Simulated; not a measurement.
# ThFe4P12: gradients and densities at the nuclei, part 3 of 4

What field gradients would nuclear probes meet in ThFe4P12? The gradients are computed first, then checked by further runs. The cell is a structure deposited in the COD. Planned: a single point, then a relaxation, then a check of xc, then r2SCAN.

DFT, PBE, plane-wave PAW, default files, scalar-relativistic, as far as a step names no other.

## Step 4: Trying other settings (hamiltonian.xc = revpbe)

input.yaml

```yaml
crystal:
  lattice:
    - [-3.89995, 3.89995, 3.89995]
    - [3.89995, -3.89995, 3.89995]
    - [3.89995, 3.89995, -3.89995]
  atoms:
    - { symbol: Th, position: [0.0, 0.0, 0.0] }
    - { symbol: Fe, position: [0.5, 0.5, 0.5], spin: 3.0 }
    - { symbol: Fe, position: [0.0, 0.0, 0.5], spin: 3.0 }
    - { symbol: Fe, position: [0.5, 0.0, 0.0], spin: 3.0 }
    - { symbol: Fe, position: [0.0, 0.5, 0.0], spin: 3.0 }
    - { symbol: P, position: [0.50296, 0.15081, 0.35215] }
    - { symbol: P, position: [0.79866, 0.15081, 0.64785] }
    - { symbol: P, position: [0.49704, 0.84919, 0.64785] }
    - { symbol: P, position: [0.20134, 0.84919, 0.35215] }
    - { symbol: P, position: [0.35215, 0.50296, 0.15081] }
    - { symbol: P, position: [0.64785, 0.79866, 0.15081] }
    - { symbol: P, position: [0.64785, 0.49704, 0.84919] }
    - { symbol: P, position: [0.35215, 0.20134, 0.84919] }
    - { symbol: P, position: [0.15081, 0.35215, 0.50296] }
    - { symbol: P, position: [0.15081, 0.64785, 0.79866] }
    - { symbol: P, position: [0.84919, 0.64785, 0.49704] }
    - { symbol: P, position: [0.84919, 0.35215, 0.20134] }
magnetization:
  spin_polarized: true
kpoints:
  mp_grid: { grid: [6, 6, 6] }
scf:
  occupations: { method: fermi_dirac, width: 0.05 }
hamiltonian:
  xc: revpbe
  pseudopotentials: { kind: paw }
output:
  forces: true
  stress: true
  populations: true
  efg: { quadrupole_moments_barn: { Fe: 0.16 }, contact_densities: true }
  write_density: true
  write_potential: true
  elf: true
  volumetric_format: npy
```

Command:

```sh
$ dft run input.yaml --threads 1 --pin off --max-ram 3072MiB --backend cpu --events-out ev --progress --plain --runs-dir out
```

The log of the run:

```text
Warning: RAYON_NUM_THREADS=1 ignored (pool sized by the plan → 1); use --threads N
Th: projections on atomic orbitals take those of the free atom [Xe 4f14 5d10] 5f0 6s2 6p6 6d2 7s2, of charge +0.00 (hamiltonian.pseudopotentials.projection_atoms); the dataset's partial waves leave at most 9.8e-5 of an orbital's norm unspanned inside its sphere
Th: output.efg is read without spin–orbit coupling, which moves field gradients at and beside such atoms by some per cent and up to a factor of two; PAW files take it under magnetization.noncollinear and magnetization.spin_orbit
Engine: dft, aarch64-unknown-linux-gnu
Pseudopotentials: kind: paw
Pseudopotential: Th, paw, valence charge 12, recommended cutoff 420 eV (normal), Th.paw
Pseudopotential: Fe, paw, valence charge 16, recommended cutoff 420 eV (normal), Fe.paw
Pseudopotential: P, paw, valence charge 5, recommended cutoff 420 eV (normal), P.paw
Functional definition: revPBE
  parameter kappa = 1.245
  parameter beta = 0.06672455060314922
  exchange = pbe_x(kappa = kappa, mu = beta*pi^2/3)
  correlation = pbe_c(beta = beta)
Crystal: 17 atoms, lattice volume = 237.267 Å³
Basis set: ecut = 420 eV, 4585 PW (Γ), exchange–correlation on 96×96×96 points (8 copies of the dense FFT grid, shifted against one another)
Bands: 91, of which v1, the nominal top of the filled ones, is band 68 counted from 1 (67 counted from 0)
Symmetry: 24 space group operations
Space group: Im-3 (ITA 204), of the structure as read, at distance tolerance 6.2e-5 Å
Magnetic group: BNS 204.30 (UNI 1532), of the structure as read, at distance tolerance 6.2e-5 Å
k-points: 18 of 216
Non-local potential: Th, projectors of the file, l = 0: 3, l = 1: 2, l = 2: 2, l = 3: 3
Non-local potential: Fe, projectors of the file, l = 0: 3, l = 1: 2, l = 2: 3, l = 3: 1
Non-local potential: P, projectors of the file, l = 0: 2, l = 1: 2, l = 2: 2
PAW form: soft (Blöchl's): semilocal exchange-correlation on the pseudo side does not see the compensation charge
PAW frozen core: Th, regenerated for the run's functional, and the local potential with it (the file was generated under x = pbe(κ = 0.804, μ = 0.2195149727645171), c = pbe(β = 0.06672455060314922))
PAW frozen core: Fe, regenerated for the run's functional, and the local potential with it (the file was generated under x = pbe(κ = 0.804, μ = 0.2195149727645171), c = pbe(β = 0.06672455060314922))
PAW frozen core: P, regenerated for the run's functional, and the local potential with it (the file was generated under x = pbe(κ = 0.804, μ = 0.2195149727645171), c = pbe(β = 0.06672455060314922))
PAW one-centre angular grid: Th, 590 points (default); XC on 64 Gauss nodes
PAW one-centre angular grid: Fe, 590 points (default); XC on 64 Gauss nodes
PAW one-centre angular grid: P, 110 points (default); XC on 64 Gauss nodes
Initial density: superposition of atomic densities (chi_scale 0.1, normalization cell, long waves kept (reshape's long-wave potential 0.01 eV rms))
Starting moments: Σ|m| = 12 μB on 4 of 17 sites
Initial wavefunctions: pseudopotential atomic-orbital guess
Functional: x = revpbe(κ = 1.245, μ = 0.2195149727645171), c = pbe(β = 0.06672455060314922)
SCF iter   1: F=—  HF=-40293.749778 eV  |F-HF|=—  |Δ(HF+E_count)|=         —  Δρ=1.65e-1 (↑1.65e-1 ↓9.11e-2)  dr2=2.02e1  dr2_m=3.35e1  M=0.009 μB ∫|m|=3.160 μB  β_m=0.30  ethr=3.10e-3  ⟨swp⟩=6.7  Hψ=13614  notcnv=0  defer=4
Mixer restart at iter 1: flushing history
preconditioner: auto → Resta (q_TF=auto, 2.487 Å⁻¹)  ε∞=8.9  [insulator: Δε(μ)=0.340 eV  Ē_g=8.648 eV  σ=0.050 eV  W_gap=0.84  n_scr=54 (ndim 8)  ℏωp=24.3 eV  f_vac=0.000  D(μ)=0.11/eV (n_scr^D=0)  ε∞_Penn≈8.9]
spin=Collinear: Resta preconditioning applied to the charge; magnetization (m = ρ↑ − ρ↓) channel mixes plain (no charge-response kernel on spin).
SCF iter   2: F=—  HF=-40285.002186 eV  |F-HF|=—  |Δ(HF+E_count)|=    8.75e0  Δρ=9.89e-2 (↑9.01e-2 ↓9.89e-2)  dr2=7.48e0  dr2_m=1.85e1  M=0.001 μB ∫|m|=2.426 μB  β_m=0.56  ethr=3.10e-3  ⟨swp⟩=2.6  Hψ=6112  notcnv=0  defer=427
SCF iter   3: F=—  HF=-40291.165665 eV  |F-HF|=—  |Δ(HF+E_count)|=    6.16e0  Δρ=6.36e-2 (↑6.36e-2 ↓1.83e-2)  dr2=4.80e0  dr2_m=2.86e0  M=0.000 μB ∫|m|=1.442 μB  β_m=0.61  ethr=3.10e-3  ⟨swp⟩=3.6  Hψ=6888  notcnv=0  defer=410
SCF iter   4: F=—  HF=-40289.236084 eV  |F-HF|=—  |Δ(HF+E_count)|=    1.93e0  Δρ=1.11e-2 (↑5.42e-3 ↓1.11e-2)  dr2=9.87e-1  dr2_m=2.57e-2  M=-0.000 μB ∫|m|=0.401 μB  β_m=0.70  ethr=3.10e-3  ⟨swp⟩=2.8  Hψ=6222  notcnv=0  defer=431
SCF iter   5: F=—  HF=-40289.040018 eV  |F-HF|=—  |Δ(HF+E_count)|=   1.96e-1  Δρ=5.57e-3 (↑5.57e-3 ↓4.08e-3)  dr2=1.77e-1  dr2_m=1.42e-3  M=-0.000 μB ∫|m|=0.113 μB  β_m=0.85  ethr=7.26e-4  ⟨swp⟩=3.0  Hψ=4999  notcnv=0  defer=431
SCF iter   6: F=—  HF=-40289.112205 eV  |F-HF|=—  |Δ(HF+E_count)|=   7.22e-2  Δρ=4.84e-3 (↑4.84e-3 ↓3.76e-3)  dr2=1.61e-1  dr2_m=6.47e-4  M=-0.000 μB ∫|m|=0.051 μB  β_m=0.93  ethr=1.30e-4  ⟨swp⟩=2.9  Hψ=4282  notcnv=0  defer=384
SCF iter   7: F=—  HF=-40289.121633 eV  |F-HF|=—  |Δ(HF+E_count)|=   9.43e-3  Δρ=6.27e-4 (↑6.27e-4 ↓1.83e-4)  dr2=1.71e-3  dr2_m=1.38e-4  M=-0.000 μB ∫|m|=0.019 μB  β_m=0.96  ethr=1.19e-4  ⟨swp⟩=2.0  Hψ=4530  notcnv=0  defer=384
SCF iter   8: F=—  HF=-40289.121888 eV  |F-HF|=—  |Δ(HF+E_count)|=   2.55e-4  Δρ=1.92e-4 (↑1.92e-4 ↓1.39e-4)  dr2=2.76e-4  dr2_m=1.62e-6  M=-0.000 μB ∫|m|=0.003 μB  β_m=0.97  ethr=1.26e-6  ⟨swp⟩=2.2  Hψ=4958  notcnv=0  defer=384
SCF iter   9: F=—  HF=-40289.121897 eV  |F-HF|=—  |Δ(HF+E_count)|=   8.91e-6  Δρ=2.24e-5 (↑1.58e-5 ↓2.24e-5)  dr2=5.47e-6  dr2_m=4.27e-8  M=-0.000 μB ∫|m|=0.000 μB  β_m=0.99  ethr=2.03e-7  ⟨swp⟩=2.0  Hψ=4197  notcnv=0  defer=384
SCF iter  10: F=—  HF=-40289.121895 eV  |F-HF|=—  |Δ(HF+E_count)|=   1.48e-6  Δρ=1.72e-5 (↑1.64e-5 ↓1.72e-5)  dr2=3.10e-6  dr2_m=1.30e-9  M=-0.000 μB ∫|m|=0.000 μB  β_m=0.99  ethr=4.03e-9  ⟨swp⟩=2.0  Hψ=4903  notcnv=0  defer=384
SCF iter  11: F=—  HF=-40289.121895 eV  |F-HF|=—  |Δ(HF+E_count)|=   4.11e-7  Δρ=1.54e-6 (↑9.46e-7 ↓1.54e-6)  dr2=1.69e-8  dr2_m=2.90e-10  M=-0.000 μB ∫|m|=0.000 μB  β_m=1.00  ethr=2.28e-9  ⟨swp⟩=2.0  Hψ=5134  notcnv=0  defer=384
SCF iter  12: F=-40289.121895 eV  HF=-40289.121895 eV  |F-HF|=2.48e-8  |Δ(HF+E_count)|=   2.49e-9  Δρ=1.58e-6 (↑1.58e-6 ↓1.54e-6)  dr2=2.64e-8  dr2_m=1.59e-12  M=-0.000 μB ∫|m|=0.000 μB  ethr=1.24e-11  ⟨swp⟩=14.3  Hψ=24007  notcnv=0
SCF 1 converged in 12 iterations: F = -40289.121895 eV  dr2 = 2.64e-8
WARN: the starting moments were not kept: the SCF closed with an absolute magnetisation of 3.9e-6 μB, where they sum to 12 μB in size (4 sites). That is at most 0.1 of that sum. Measured as dr2_m measures the in/out step, that magnetisation stands 1.2e-12 eV from none, at or under the dr2_threshold of 1.0e-7 eV: it is no larger than a step whose dr2_m would equal this threshold. The system may hold no moment; this SCF shows only that its start led to no more than that. To try another start: raise the starting moments (crystal.atoms[].spin, magnetization.per_species, magnetization.initial_magnetization, or on a non-collinear deck that types none of these the spinor_matrix: blocks that start its atoms; where the total moment is fixed, keep their sum and leave initial_magnetization as it is; typed ones take the place of any that the run laid by itself, positive ones on a crystal's lanthanoids without a Hubbard term where scf.initial_density.shell_occupations: [] is typed) or, if the notice of its spin-set hold's release reads "site moments contracting" or "site moments show no strong build", lengthen the hold (scf.mixing.spin_hold: { on: { confirm: 4 } }). Each may lead to a state that holds a moment. A second SCF, from the converged charge density, with the starting moments and any scf.initial_density.shell_occupations laid on it anew, would have followed, and was not run: the deck does not ask for one (magnetization.retry_lost_moments is false, the default). To let it run, set magnetization.retry_lost_moments: true and run the deck again, where that key's refused combinations let it; where memory then withholds it, that run's warning says so.
SCF converged after 12 iterations
Magnetization: -0.0000 μB (68.0000 up, 68.0000 down)
Absolute magnetization: 0.0000 μB (∫|ρ↑−ρ↓|, with the PAW one-centre terms)
Spin contamination: 0.0000 ħ² per cell (⟨S²⟩ above its minimum at these occupations)
Per-site moments (μB) at R_I (Å): [(-1.3703537431992055e-7, 1.2325566635120204), (-3.7189678575315546e-7, 0.9256740019440665), (-3.718967859616844e-7, 0.9256740019440665), (-3.718967858350684e-7, 0.9256740019440665), (-3.7189678571583593e-7, 0.9256740019440665), (9.798745905040467e-8, 0.9256740019440665), (9.798745916495274e-8, 0.9256740019440667), (9.798745905457198e-8, 0.9256740019440665), (9.798745916669954e-8, 0.9256740019440667), (9.798745907640065e-8, 0.9256740019440665), (9.798745924174989e-8, 0.9256740019440665), (9.798745913352533e-8, 0.9256740019440665), (9.798745922070198e-8, 0.9256740019440667), (9.798745916341748e-8, 0.9256740019440665), (9.79874591756744e-8, 0.9256740019440667), (9.798745910363313e-8, 0.9256740019440665), (9.798745916051964e-8, 0.9256740019440665)]
Free energy (F): -40289.121895 eV
Harris-Foulkes:  -40289.121895 eV  (|F-HF|=2.48e-8)
Internal energy: -40289.121762 eV  (E = F + TS)
E sigma→0 (E₀):  -40289.121829 eV
Entropy (-TS):   -0.000133 eV (-0.008 meV/atom)
Fermi energy:    13.966190 eV
--- Per-component energies (eV) ---
  E_band       = -764.629508
  E_kinetic    = 2530.524919
  E_local      = -13251.238279  (includes V_loc(G=0)·N_el)
  E_nonlocal   = 1391.575970
  E_hartree    = 5707.752089
  E_xc         = -1623.846278
  E_vxc        = -1547.620857  (∫ρ·V_xc dr)
  E_paw        = -24383.819987  (= ΣΔE_a)
  E_vpaw       = -1303.355045  (= ΣTr[D̂ρ^β])
  E_aug_tail   = 0.003655  (compensation charges beyond the density's cutoff)
  E_ewald      = -10659.628611
  E_core_change = -0.445241  (= ΣΔE_core)
  E_smearing   = -0.000133  (= −TS)
  E_closure    = 0.000000  (closes the sum)
  Σ components = -40289.121895   (vs F -40289.121895, Δ=0.00e0)
--- Forces (eV/Å), atoms counted from 1 ---
  atom   1  Th    -0.00000000     0.00000000    -0.00000000
  atom   2  Fe     0.00000000    -0.00000000    -0.00000000
  atom   3  Fe     0.00000000    -0.00000000     0.00000000
  atom   4  Fe     0.00000000    -0.00000000     0.00000000
  atom   5  Fe     0.00000000    -0.00000000    -0.00000000
  atom   6  P      0.00000000    -0.13408029     0.14748794
  atom   7  P     -0.00000000     0.13408029     0.14748794
  atom   8  P     -0.00000000     0.13408029    -0.14748794
  atom   9  P      0.00000000    -0.13408029    -0.14748794
  atom  10  P      0.14748794    -0.00000000    -0.13408029
  atom  11  P      0.14748794    -0.00000000     0.13408029
  atom  12  P     -0.14748794     0.00000000     0.13408029
  atom  13  P     -0.14748794    -0.00000000    -0.13408029
  atom  14  P     -0.13408029     0.14748794     0.00000000
  atom  15  P      0.13408029     0.14748794    -0.00000000
  atom  16  P      0.13408029    -0.14748794     0.00000000
  atom  17  P     -0.13408029    -0.14748794    -0.00000000
  max |Σ_I F_I| component: 1.10e-17 eV/Å
--- Stress (GPa, compression-positive) ---
        2.301482      -0.000000       0.000000
       -0.000000       2.301482      -0.000000
        0.000000      -0.000000       2.301482
  P = ⅓ Tr σ = 2.3015 GPa (23.015 kbar)
--- PAW observables at the nuclei: V_zz in 10²¹ V/m², potentials from the cell's mean, atoms counted from 1 ---
  atom   1  Th V_zz =    +0.000000   η = 0.0000   by run symmetry: forbidden
            electrostatic potential = -20417.092009 V   contact ρ = 31094329.759351 e/Å³   contact ρ_s (e/Å³): all electrons -0.000000, valence +0.000001
  atom   2  Fe V_zz =    +0.813471   η = 0.0000   by run symmetry: allowed   C_q = +3.1471 MHz
            electrostatic potential = -3209.752327 V   contact ρ = 100625.035716 e/Å³   contact ρ_s (e/Å³): all electrons +0.000001, valence +0.000000
  atom   3  Fe V_zz =    +0.813471   η = 0.0000   by run symmetry: allowed   C_q = +3.1471 MHz
            electrostatic potential = -3209.752327 V   contact ρ = 100625.035716 e/Å³   contact ρ_s (e/Å³): all electrons +0.000001, valence +0.000000
  atom   4  Fe V_zz =    +0.813471   η = 0.0000   by run symmetry: allowed   C_q = +3.1471 MHz
            electrostatic potential = -3209.752327 V   contact ρ = 100625.035716 e/Å³   contact ρ_s (e/Å³): all electrons +0.000001, valence +0.000000
  atom   5  Fe V_zz =    +0.813471   η = 0.0000   by run symmetry: allowed   C_q = +3.1471 MHz
            electrostatic potential = -3209.752327 V   contact ρ = 100625.035716 e/Å³   contact ρ_s (e/Å³): all electrons +0.000001, valence +0.000000
  atom   6  P  V_zz =    -5.602083   η = 0.4902   by run symmetry: allowed
            electrostatic potential = -1499.955883 V   contact ρ = 16033.555940 e/Å³   contact ρ_s (e/Å³): all electrons +0.000001, valence +0.000001
  atom   7  P  V_zz =    -5.602083   η = 0.4902   by run symmetry: allowed
            electrostatic potential = -1499.955883 V   contact ρ = 16033.555940 e/Å³   contact ρ_s (e/Å³): all electrons +0.000001, valence +0.000001
  atom   8  P  V_zz =    -5.602083   η = 0.4902   by run symmetry: allowed
            electrostatic potential = -1499.955883 V   contact ρ = 16033.555940 e/Å³   contact ρ_s (e/Å³): all electrons +0.000001, valence +0.000001
  atom   9  P  V_zz =    -5.602083   η = 0.4902   by run symmetry: allowed
            electrostatic potential = -1499.955883 V   contact ρ = 16033.555940 e/Å³   contact ρ_s (e/Å³): all electrons +0.000001, valence +0.000001
  atom  10  P  V_zz =    -5.602083   η = 0.4902   by run symmetry: allowed
            electrostatic potential = -1499.955883 V   contact ρ = 16033.555940 e/Å³   contact ρ_s (e/Å³): all electrons +0.000001, valence +0.000001
  atom  11  P  V_zz =    -5.602083   η = 0.4902   by run symmetry: allowed
            electrostatic potential = -1499.955883 V   contact ρ = 16033.555940 e/Å³   contact ρ_s (e/Å³): all electrons +0.000001, valence +0.000001
  atom  12  P  V_zz =    -5.602083   η = 0.4902   by run symmetry: allowed
            electrostatic potential = -1499.955883 V   contact ρ = 16033.555940 e/Å³   contact ρ_s (e/Å³): all electrons +0.000001, valence +0.000001
  atom  13  P  V_zz =    -5.602083   η = 0.4902   by run symmetry: allowed
            electrostatic potential = -1499.955883 V   contact ρ = 16033.555940 e/Å³   contact ρ_s (e/Å³): all electrons +0.000001, valence +0.000001
  atom  14  P  V_zz =    -5.602083   η = 0.4902   by run symmetry: allowed
            electrostatic potential = -1499.955883 V   contact ρ = 16033.555940 e/Å³   contact ρ_s (e/Å³): all electrons +0.000001, valence +0.000001
  atom  15  P  V_zz =    -5.602083   η = 0.4902   by run symmetry: allowed
            electrostatic potential = -1499.955883 V   contact ρ = 16033.555940 e/Å³   contact ρ_s (e/Å³): all electrons +0.000001, valence +0.000001
  atom  16  P  V_zz =    -5.602083   η = 0.4902   by run symmetry: allowed
            electrostatic potential = -1499.955883 V   contact ρ = 16033.555940 e/Å³   contact ρ_s (e/Å³): all electrons +0.000001, valence +0.000001
  atom  17  P  V_zz =    -5.602083   η = 0.4902   by run symmetry: allowed
            electrostatic potential = -1499.955883 V   contact ρ = 16033.555940 e/Å³   contact ρ_s (e/Å³): all electrons +0.000001, valence +0.000001
--- Band table (eV; the first three rows and the last of 36) ---
  k-point 0 ↑: bands = ["-73.0526", "-73.0526", "-73.0526", "-73.0525", "-39.1161", "-39.1161", "-39.1161", "-39.1152", "-39.1152", "-39.1152", "-39.1145", "-39.1145", "-39.0439", "-39.0439", "-39.0439", "-39.0427", "-25.5733", "-4.0084", "-4.0084", "-4.0084", "-1.5190", "0.8353", "0.8353", "2.3992", "2.3992", "2.3992", "3.4462", "3.4462", "3.4462", "4.0921", "4.0921", "4.0921", "6.6845", "7.0684", "7.0684", "8.7525", "9.1949", "9.1949", "9.1949", "9.2116", "9.2116", "9.2116", "9.8792", "9.8792", "10.0493", "10.0493", "10.0493", "10.5815", "10.5815", "10.5815", "11.5118", "11.5118", "11.5118", "11.5660", "11.5660", "11.5660", "12.1144", "12.1144", "12.1144", "12.6637", "12.6637", "12.6637", "12.6691", "12.6691", "12.9810", "12.9810", "13.4227", "13.7728", "14.2710", "14.2710", "15.0775", "15.0775", "15.0775", "15.4695", "15.4695", "15.4695", "15.7713", "15.7713", "15.7713", "16.0724", "16.0724", "16.0724", "17.0657", "17.3175", "17.3175", "17.3175", "17.6190", "17.6190", "17.6190", "17.7466", "17.7466"]
[... 3 lines left out ...]
--- Löwdin populations: 17 sites ---
  site symbol       q [e]    m [muB]
     0     Th     12.1185    -0.0000
     1     Fe     15.8239    -0.0000
     2     Fe     15.8239    -0.0000
     3     Fe     15.8239    -0.0000
     4     Fe     15.8239    -0.0000
     5      P      4.9039     0.0000
     6      P      4.9039     0.0000
     7      P      4.9039     0.0000
     8      P      4.9039     0.0000
     9      P      4.9039     0.0000
    10      P      4.9039     0.0000
    11      P      4.9039     0.0000
    12      P      4.9039     0.0000
    13      P      4.9039     0.0000
    14      P      4.9039     0.0000
    15      P      4.9039     0.0000
    16      P      4.9039     0.0000
  spilling = 0.012783 (of n_electrons = 136.000000)
```


The run ends with gap on the mesh 0.50 eV, largest force 0.199 eV/Å, pressure 2.3 GPa.

Against step 2 (V_zz in 10²¹ V/m²):

```csv
site,atoms,"V_zz, PBE","V_zz, xc revpbe","η, PBE","η, xc revpbe"
Th,1,0.00,0.00,–,–
Fe,"2, 3, 4, …",0.81,0.81,0.00,0.00
P,"6, 7, 8, …",-5.60,-5.60,0.49,0.49
```

The sizes of the gradients above 0.15 moved by 0.3 % at Fe (0.811 to 0.813).

The maps below are laid out on this run's own conventional cell (a, b, c = 7.800, 7.800, 7.800 Å).

Density in a lattice plane of the grid's cell (edges 7.80 and 7.80 Å, at 0.000 of the third edge), which holds Th and P.

Values in e/Å³, 12 rows by 12 columns:
```
1.54 1.09 0.20 0.18 0.31 0.22 0.12 0.22 0.31 0.18 0.20 1.09
0.35 0.26 0.18 0.12 0.10 0.08 0.07 0.08 0.10 0.12 0.18 0.26
0.29 0.48 0.60 0.31 0.11 0.16 0.26 0.16 0.11 0.31 0.60 0.48
0.60 0.63 0.14 0.57 0.18 0.33 0.65 0.33 0.18 0.57 0.14 0.63
0.41 0.64 0.61 0.44 0.13 0.23 0.43 0.23 0.13 0.43 0.61 0.64
0.20 0.43 0.65 0.26 0.07 0.12 0.20 0.12 0.07 0.26 0.65 0.43
0.41 0.64 0.61 0.43 0.13 0.23 0.43 0.23 0.13 0.44 0.61 0.64
0.60 0.63 0.14 0.57 0.18 0.33 0.65 0.33 0.18 0.57 0.14 0.63
0.29 0.48 0.60 0.31 0.11 0.16 0.26 0.16 0.11 0.31 0.60 0.48
0.35 0.26 0.18 0.12 0.10 0.08 0.07 0.08 0.10 0.12 0.18 0.26
1.54 1.09 0.20 0.18 0.31 0.22 0.12 0.22 0.31 0.18 0.20 1.09
0.65 1.54 0.35 0.29 0.60 0.41 0.20 0.41 0.60 0.29 0.35 1.54
```
Columns run along the first of these edges and rows up along the second, over one cell in 12 and 12 even steps from the bottom left corner. Atoms in the plane (fractional): Th at (0.00, 0.00), P at (0.15, 0.35), P at (0.15, 0.65), P at (0.85, 0.65), P at (0.85, 0.35).

ELF in the same plane.

Ten even steps from ' ' (0.00) to '@' (0.88):
```
..++%%##::..==##%%%%++::..::++%%%%##==..::##%%++
@@@@##--    ..--====::..  ..::====--..    --##@@
++==::......    ..              ..    ......::==
..::--++++==::        ......        ::==++++--::
++**##%%%%##**::    ::==++==::    ::**%%%%%%##**
%%@@##....++##==....++%%@@%%++....==##++....##@@
@@@@++    ..##++..::**@@@@@@**::..++##..    ++@@
%%%%**....==##==....==##%%##==....==##==....**%%
==++%%@@@@@@**::    ::--==--::    ::**@@@@@@%%++
..--##@@@@%%++..    ..........    ..++%%@@@@##--
==++%%@@@@@@**::    ::--==--::    ::**@@@@@@%%++
%%%%**....==##==....==##%%##==....==##==....**%%
@@@@++    ..##++..::**@@@@@@**::..++##..    ++@@
%%@@##....++##==....++%%@@%%++....==##++....##@@
++**##%%%%%%**::    ::==++==::    ::**##%%%%##**
..::--++++==::        ......        ::==++++--::
++==::......    ..              ..    ......::==
@@@@##--    ..--====::..  ..::====--..    --##@@
..++%%##::..==##%%%%++::..::++%%%%##==..::##%%++
  ..%%%%--::++%%@@@@##--..--##@@@@%%++::--%%%%..
```
Columns run along the first of these edges and rows up along the second, over one cell in 24 and 20 even steps from the bottom left corner. Atoms in the plane (fractional): Th at (0.00, 0.00), P at (0.15, 0.35), P at (0.15, 0.65), P at (0.85, 0.65), P at (0.85, 0.35).

Both are smooth fields of the valence electrons: close to the nuclei they are not physical.

Outside the cores ELF peaks at 0.89 on the P–P line, 1.0 Å from P; 0.89 on the P–Fe line, 0.7 Å from P.

[end of part 3 of 4]

Run times: 4 timed runs behind this (inputs of 17 atoms) took 90 s to 7.4 min of wall time each, on one thread of Arm Neoverse V2 (where recorded). Some hosts were shared, and the program was a development build.
